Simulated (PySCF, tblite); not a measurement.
# hydrogen (H2): isotopologues and vibrational averages

How do isotopes change the rotational constants and shieldings of hydrogen (H2) (`[H][H]`)?

Programs: PySCF 2.14.0 with density-fitted response routines of our own, and tblite 0.8.0. All values are computed, except where a source is named. Atoms count from 0 throughout.

**Experimental background.**

H₂ is two protons held by a single σ bond made of one electron pair, and its light nuclei make zero-point motion and isotopic mass matter in almost every measured energy. Coulomb explosion imaging of a supersonic jet gives an equilibrium distance of 1.34 a.u., from a Morse fit to the measured potential [9]. This is unusually short against the accepted value of about 1.4 a.u. and is a poor test of a calculated bond length.

The strength of the bond has been measured very precisely in D₂. Laser spectroscopy of a supersonic beam gives an adiabatic ionization energy of 124745.39374 ± 0.00003 cm⁻¹ between rovibrational ground levels, and a thermochemical cycle then gives D₀ = 36748.36228 ± 0.00003 cm⁻¹ for the centroid of the N = 0 level [5]. The static well depth of D₂ is greater than D₀ by the zero-point energy, roughly 0.19 eV. The static adiabatic ionization energy lies above the measured one by roughly 0.09 eV, because the ion is more weakly bound and has less zero-point energy.

Rotation of H₂ appears in the Raman spectrum of para-enriched gas at about 3 bar and room temperature, with lines at 355 (J = 0→2), 586 (1→3), 812 (2→4) and 1032 cm⁻¹ (3→5) [6]. High in the ground-state well, the v = 11 levels of H₂ with J = 1, 3, 4 and 5 lie at 32937.7554 ± 0.0016, 33186.4791 ± 0.0016, 33380.1025 ± 0.0033 and 33615.5371 ± 0.0018 cm⁻¹ above v = 0, J = 0; they were extracted from two-photon EF–X transitions using known EF level energies [7]. They test the anharmonic part of the potential, not a harmonic frequency.

Electronic excitation weakens the bond. In VUV absorption of D₂, the B state has its v = 0 and v = 1 levels (J = 0) at 90633.47 and 91575.79 cm⁻¹ above the ground level, each ± 0.03 cm⁻¹ [4], a much smaller vibrational spacing than in the ground state. The C ¹Πᵤ⁻ level with v = 0, J = 1 lies at 99424.672 ± 0.006 cm⁻¹, an earlier laser value quoted in [4]. The Q(1) line of the D–X (0,0) band of D₂ is at 113162.66 ± 0.06 cm⁻¹ [8].

Electron energy loss shows broader envelopes. Fits averaged over beam energies of 14–25 keV put the main excitation peak at 12.67 ± 0.02 eV in H₂ and 12.80 ± 0.04 eV in D₂, for gas at about 30 K [2]. A fit with three excitation peaks at 18.6 keV, on gas with 96 % D₂, gives 11.793 ± 0.020, 12.730 ± 0.005 and 14.875 ± 0.011 eV [3]. The two D₂ values near 12.8 eV are not the same quantity: the first is the only excitation peak in its fit, the second is one of three.

The closed shell interacts only weakly with rare gases. At room temperature, the second virial coefficient of the deuteron shielding of dilute D₂, after subtraction of an estimated bulk susceptibility term, is −0.55 ± 0.20 in He, 0.27 ± 0.09 in Ne and −3.78 ± 0.62 ppm mL/mol in Ar [1]. The Ne value is a small difference of two large terms and is opposite in sign to the calculated −0.38 ppm mL/mol, so its sign is not secure.

Sources

[1] "Weak intermolecular interactions in gas-phase NMR" (2011, arXiv:1107.5261)
[2] "Electron scattering on hydrogen and deuterium molecules at 14-25 keV by the "Troitsk nu-mass" experiment" (2016, arXiv:1603.04243)
[3] "Precision measurement of the electron energy-loss function in tritium and deuterium gas for the KATRIN experiment" (2021, arXiv:2105.06930)
[4] "VUV Fourier-transform absorption study of the Lyman and Werner bands in D2" (2012, arXiv:1204.3024)
[5] "Improved Ionization and Dissociation Energies of the Deuterium Molecule" (2022, arXiv:2202.00532)
[6] "Reconversion of Parahydrogen Gas in Surfactant-Coated Glass NMR Tubes" (2023, doi:10.3390/molecules28052329)
[7] "Precision measurements and test of molecular theory in highly excited vibrational states of H2 (v = 11)" (2016, doi:10.1007/s00340-016-6570-1)
[8] "VUV Spectroscopic Study of the D^1\Pi State of Molecular Deuterium" (2013, arXiv:1301.0415)
[9] "Determination of the He-He, Ne-Ne, Ar-Ar, and H$_{2}$ interaction potential by wave function imaging" (2018, arXiv:1802.02787)

The runs below aren't set against these values.

## 1. The starting structure

2 atoms, charge 0, multiplicity 1; geometry from: force field or distance geometry start.

Bonds of the start (Å): H0–H1 0.75.

## 2. GFN2-xTB relaxation, lowest of a short conformer search

What the job is given:

```
{"job": {"xc": "GFN2-xTB", "basis": "xTB", "kind": "relax"}, "charge": 0, "multiplicity": 1}
H      0.381700    -0.012200    -0.010600
H     -0.370700     0.017300    -0.046000
```

Run with:

```console
$ OMP_NUM_THREADS=1 python ens_run.py task.json out
```

The driver reads the study from task.json and runs its stages one after another.

What it wrote:

```text
step      E/eV     max force
  0     -26.73305    0.646
  1     -26.73999    0.117
  2     -26.74025    0.009
  3     -26.74025    0.000
```

Relaxing gained 0.007 eV and moved the atoms by 0.01 Å on average (rms).

## 3. Tight optimisation and Hessian

What the job is given:

```
{"job": {"xc": "B3LYP", "basis": "pcSseg-2", "grid": 2, "temperatures": [298.15, 700], "kind": "geom"}, "charge": 0, "multiplicity": 1}
H      0.393131    -0.012684    -0.010025
H     -0.382104     0.017757    -0.046569
```

What it wrote:

```text
step   0  E = -32.0954028 eV  max force = 1.07930
step   1  E = -32.1127474 eV  max force = 0.30388
step   2  E = -32.1139709 eV  max force = 0.03210
step   3  E = -32.1139852 eV  max force = 0.00083
step   4  E = -32.1139852 eV  max force = 0.00083
step   5  E = -32.1139852 eV  max force = 0.00001
harmonic wavenumbers (cm-1): 4416.9
```

Wall time 2.3 s (1 thread of Arm Neoverse V1, shared host).

## 4. Displacements along the modes, parent

What the job is given:

```
{"job": {"xc": "B3LYP", "basis": "pcSseg-2", "grid": 2, "temperatures": [298.15, 700], "kind": "vib", "mass_numbers": [1, 1]}, "charge": 0, "multiplicity": 1}
H      0.376565    -0.012033    -0.010806
H     -0.365537     0.017106    -0.045788
```

What it wrote:

```text
mode    cm-1    km/mol   phi_rrr   E(+)/cm-1  E(-)/cm-1
  1   4416.89     0.00    3542.5     936.26     683.30
```

It took 0.33 s on 1 thread of Arm Neoverse V1, shared host.

## 5. Displacements along the modes, 2H at atom 0

What the job is given:

```
{"job": {"xc": "B3LYP", "basis": "pcSseg-2", "grid": 2, "temperatures": [298.15, 700], "kind": "vib", "mass_numbers": [2, 1]}, "charge": 0, "multiplicity": 1}
H      0.376565    -0.012033    -0.010806
H     -0.365537     0.017106    -0.045788
```

What it wrote:

```text
mode    cm-1    km/mol   phi_rrr   E(+)/cm-1  E(-)/cm-1
  1   3825.63     0.00    2847.6     801.44     597.87
```

Run time: 0.33 s. Hardware: 1 thread of Arm Neoverse V1, shared host.

## 6. Displacements along the modes, 2H at atom 0, 2H at atom 1

What the job is given:

```
{"job": {"xc": "B3LYP", "basis": "pcSseg-2", "grid": 2, "temperatures": [298.15, 700], "kind": "vib", "mass_numbers": [2, 2]}, "charge": 0, "multiplicity": 1}
H      0.376565    -0.012033    -0.010806
H     -0.365537     0.017106    -0.045788
```

What it wrote:

```text
mode    cm-1    km/mol   phi_rrr   E(+)/cm-1  E(-)/cm-1
  1   3124.41     0.00    2094.9     644.72     494.77
```

It took 0.33 s on 1 thread of Arm Neoverse V1, shared host.

## 7. Vibrational averages by isotopologue

What the job is given:

```
{"job": {"xc": "B3LYP", "basis": "pcSseg-2", "grid": 2, "temperatures": [298.15, 700], "kind": "iso"}, "charge": 0, "multiplicity": 1}
H      0.376565    -0.012033    -0.010806
H     -0.365537     0.017106    -0.045788
```

What it wrote:

```text
parent
  Be/MHz None 1814276.544 1814276.544
  B0/MHz None 1768413.414 1768413.414
  ZPE/cm-1 2208.4
  <sigma>(0 K)/ppm 26.325 26.325
2H at atom 0
  Be/MHz None 1361056.077 1361056.077
  B0/MHz None 1331472.418 1331472.418
  ZPE/cm-1 1912.8
  <sigma>(0 K)/ppm 26.371 26.371
2H at atom 0, 2H at atom 1
  Be/MHz None 907835.61 907835.61
  B0/MHz None 891859.404 891859.404
  ZPE/cm-1 1562.2
  <sigma>(0 K)/ppm 26.425 26.425
```

Rotational constants (MHz) at equilibrium and in the ground state:

```
              isotopologue         Be         B0  zero-point change (cm⁻¹)
                    parent  1814276.5  1768413.4                       0.0
              2H at atom 0  1361056.1  1331472.4                    -295.6
2H at atom 0, 2H at atom 1   907835.6   891859.4                    -646.2
```

Shieldings of the first species (ppm): at equilibrium, the vibrational parts at 0 K, and the averages:

```
atom  equilibrium  anharmonic  harmonic    0 K  298.15 K  700 K
  H0        26.66       -0.49      0.16  26.32     26.29  26.24
  H1        26.66       -0.49      0.16  26.32     26.29  26.24
```

Isotope effects on the shieldings at 0 K (ppb; positive means more shielded):

```
atom  2H at atom 0  2H at atom 0, 2H at atom 1
  H0            46                         100
  H1            46                         100
```

## 8. Tight optimisation and Hessian, xc mPW1PW91; basis pcSseg-1; conv 1e-09

What the job is given:

```
{"job": {"xc": "mPW1PW91", "basis": "pcSseg-1", "grid": 2, "temperatures": [298.15, 700], "j": false, "conv": 1e-09, "kind": "geom"}, "charge": 0, "multiplicity": 1}
H      0.393131    -0.012684    -0.010025
H     -0.382104     0.017757    -0.046569
```

What it wrote:

```text
step   0  E = -31.8851446 eV  max force = 0.81092
step   1  E = -31.8940685 eV  max force = 0.27349
step   2  E = -31.8950540 eV  max force = 0.02029
step   3  E = -31.8950597 eV  max force = 0.00046
step   4  E = -31.8950597 eV  max force = 0.00046
step   5  E = -31.8950597 eV  max force = 0.00003
harmonic wavenumbers (cm-1): 4452.4
```

It took 1.3 s on 1 thread of Arm Neoverse V1, shared host.

## 9. Displacements along the modes, xc mPW1PW91; basis pcSseg-1; conv 1e-09; parent

What the job is given:

```
{"job": {"xc": "mPW1PW91", "basis": "pcSseg-1", "grid": 2, "temperatures": [298.15, 700], "j": false, "conv": 1e-09, "kind": "vib", "mass_numbers": [1, 1]}, "charge": 0, "multiplicity": 1}
H      0.381247    -0.012217    -0.010585
H     -0.370219     0.017290    -0.046009
```

What it wrote:

```text
mode    cm-1    km/mol   phi_rrr   E(+)/cm-1  E(-)/cm-1
  1   4452.37     0.00    3499.1     940.60     690.70
```

It took 0.2 s on 1 thread of Arm Neoverse V1, shared host.

## 10. Displacements along the modes, xc mPW1PW91; basis pcSseg-1; conv 1e-09; 2H at atom 0

What the job is given:

```
{"job": {"xc": "mPW1PW91", "basis": "pcSseg-1", "grid": 2, "temperatures": [298.15, 700], "j": false, "conv": 1e-09, "kind": "vib", "mass_numbers": [2, 1]}, "charge": 0, "multiplicity": 1}
H      0.381247    -0.012217    -0.010585
H     -0.370219     0.017290    -0.046009
```

What it wrote:

```text
mode    cm-1    km/mol   phi_rrr   E(+)/cm-1  E(-)/cm-1
  1   3856.36     0.00   -2812.9     604.24     805.35
```

Wall time 0.19 s (1 thread of Arm Neoverse V1, shared host).

## 11. Vibrational averages by isotopologue, second settings

What the job is given:

```
{"job": {"xc": "mPW1PW91", "basis": "pcSseg-1", "grid": 2, "temperatures": [298.15, 700], "j": false, "conv": 1e-09, "kind": "iso"}, "charge": 0, "multiplicity": 1}
H      0.381247    -0.012217    -0.010585
H     -0.370219     0.017290    -0.046009
```

What it wrote:

```text
parent
  Be/MHz None 1769343.722 1769343.722
  B0/MHz None 1726501.269 1726501.269
  ZPE/cm-1 2226.2
  <sigma>(0 K)/ppm 26.004 26.004
2H at atom 0
  Be/MHz None 1327347.825 1327347.825
  B0/MHz None 1299709.415 1299709.415
  ZPE/cm-1 1928.2
  <sigma>(0 K)/ppm 26.047 26.047
```

Wall time 1.9 s (1 thread of Arm Neoverse V1, shared host). This counts the runs that the step sums up.

Rotational constants (MHz) at equilibrium and in the ground state:

```
isotopologue         Be         B0  zero-point change (cm⁻¹)
      parent  1769343.7  1726501.3                       0.0
2H at atom 0  1327347.8  1299709.4                    -298.0
```

Shieldings of the first species (ppm): at equilibrium, the vibrational parts at 0 K, and the averages:

```
atom  equilibrium  anharmonic  harmonic    0 K  298.15 K  700 K
  H0        26.32       -0.46      0.14  26.00     25.97  25.92
  H1        26.32       -0.46      0.14  26.00     25.97  25.92
```

Isotope effects on the shieldings at 0 K (ppb; positive means more shielded):

```
atom  2H at atom 0
  H0            44
  H1            44
```

## 12. What came out

| quantity | value |
| --- | --- |
| point group | D∞h |
| B0 of the first species | 1768413.4 MHz |
| zero-point energy | 2208 cm⁻¹ |
| zero-point change of σ(H0) | -0.33 ppm |

In words: Zero-point motion changes the shielding of H0, H1 most, by -0.33 ppm. The largest secondary isotope effect is 46 ppb on H1, 1 bond from the change (2H at atom 0).
